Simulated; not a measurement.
**The series with 14 electrons, Si to Ds⁹⁶⁺**

An exercise on one series of results from a longer session: the logs are not shown, and one member is left open.

Program: a radial shooting solver on a logarithmic mesh, Libxc functionals. Level of theory: scalar-relativistic Kohn-Sham, PBE, spin-polarised, spherical densities, point nucleus; open shells are filled with parallel spins first. These are calculated values, not measurements, unless marked.

### Starting point

```
electrons     : 14
ions          : Si, Ti⁸⁺, Zn¹⁶⁺, Sr²⁴⁺, Pd³²⁺, Xe⁴⁰⁺, Sm⁴⁸⁺, Yb⁵⁶⁺, Pt⁶⁴⁺, Rn⁷²⁺, Pu⁸⁰⁺, No⁸⁸⁺, Ds⁹⁶⁺
configuration : NIST ground configuration of each
```

Set-up of the first run:

Input:

```text
Z 14
configuration [Ne] 3s2 3p2
relativity scalar-relativistic
functional pbe,pbe
spin polarised
nucleus point
c 137.035999084
```

Steps of the session up to this table: Si, [Ne] 3s2 3p2; Ti⁸⁺, [Ne] 3s2 3p2; Zn¹⁶⁺, [Ne] 3s2 3p2; Sr²⁴⁺, [Ne] 3s2 3p2; Pd³²⁺, [Ne] 3s2 3p2; Xe⁴⁰⁺, [Ne] 3s2 3p2; Sm⁴⁸⁺, [Ne] 3s2 3p2; Yb⁵⁶⁺, [Ne] 3s2 3p2; Pt⁶⁴⁺, [Ne] 3s2 3p2; Rn⁷²⁺, [Ne] 3s2 3p2; Pu⁸⁰⁺, [Ne] 3s2 3p2; No⁸⁸⁺, [Ne] 3s2 3p2; Ds⁹⁶⁺, [Ne] 3s2 3p2.

One table of the session follows, with a row left open; its other results are not shown here.

```
  ion  E (hartree)  ε(2p down) (eV)  ε(3s up) (eV)  ε(3s down) (eV)  ε(3p up) (eV)
   Si   -289.86612          -95.184        -11.374           -9.694         -4.621
 Ti⁸⁺   -830.79052          -613.46        -206.62          -201.20        -180.82
Zn¹⁶⁺  -1665.18546          -1578.5        -604.45          -595.74        -557.37
Sr²⁴⁺  -2800.84467          -2991.0        -1206.3          -1194.4        -1132.5
Pd³²⁺  -4249.19786          -4859.0        -2019.8          -2004.5        -1909.3
Xe⁴⁰⁺  -6025.64858          -7193.8        -3055.6          -3037.0        -2892.2
Sm⁴⁸⁺   -8150.4695         -10009.4        -4328.8          -4306.7        -4087.3
Yb⁵⁶⁺  -10650.2144         -13323.0        -5859.3          -5833.6        -5501.7
Pt⁶⁴⁺            ?                ?              ?                ?              ?
Rn⁷²⁺  -16926.8435           -21528        -9810.2          -9777.0        -9025.2
Pu⁸⁰⁺  -20816.5498           -26470       -12319.7         -12282.5       -11156.6
No⁸⁸⁺  -25324.9342           -32012       -15279.9         -15238.6       -13552.5
Ds⁹⁶⁺  -30602.9425           -38187       -18813.1         -18767.7       -16228.8
```

**Question.** Estimate the row for Pt⁶⁴⁺.

**Answer.** E (hartree): -13559.9407; ε(2p down) (eV): -17154.8; ε(3s up) (eV): -7674.1; ε(3s down) (eV): -7644.7; ε(3p up) (eV): -7144.2. In the column «E (hartree)» it lies between Rn⁷²⁺ (-16926.8435) and Yb⁵⁶⁺ (-10650.2144).

**Reading.** From Si to Ds⁹⁶⁺ the 3p up level deepens by a factor 3512 and shrinks by a factor 24.7. The order of these tabulated levels, which need not hold every outer shell, does not change along the series.

Time and hardware: 13 timed runs behind this took 0.08 to 0.11 s of wall time each (median 0.09 s), on one thread (processor not recorded).
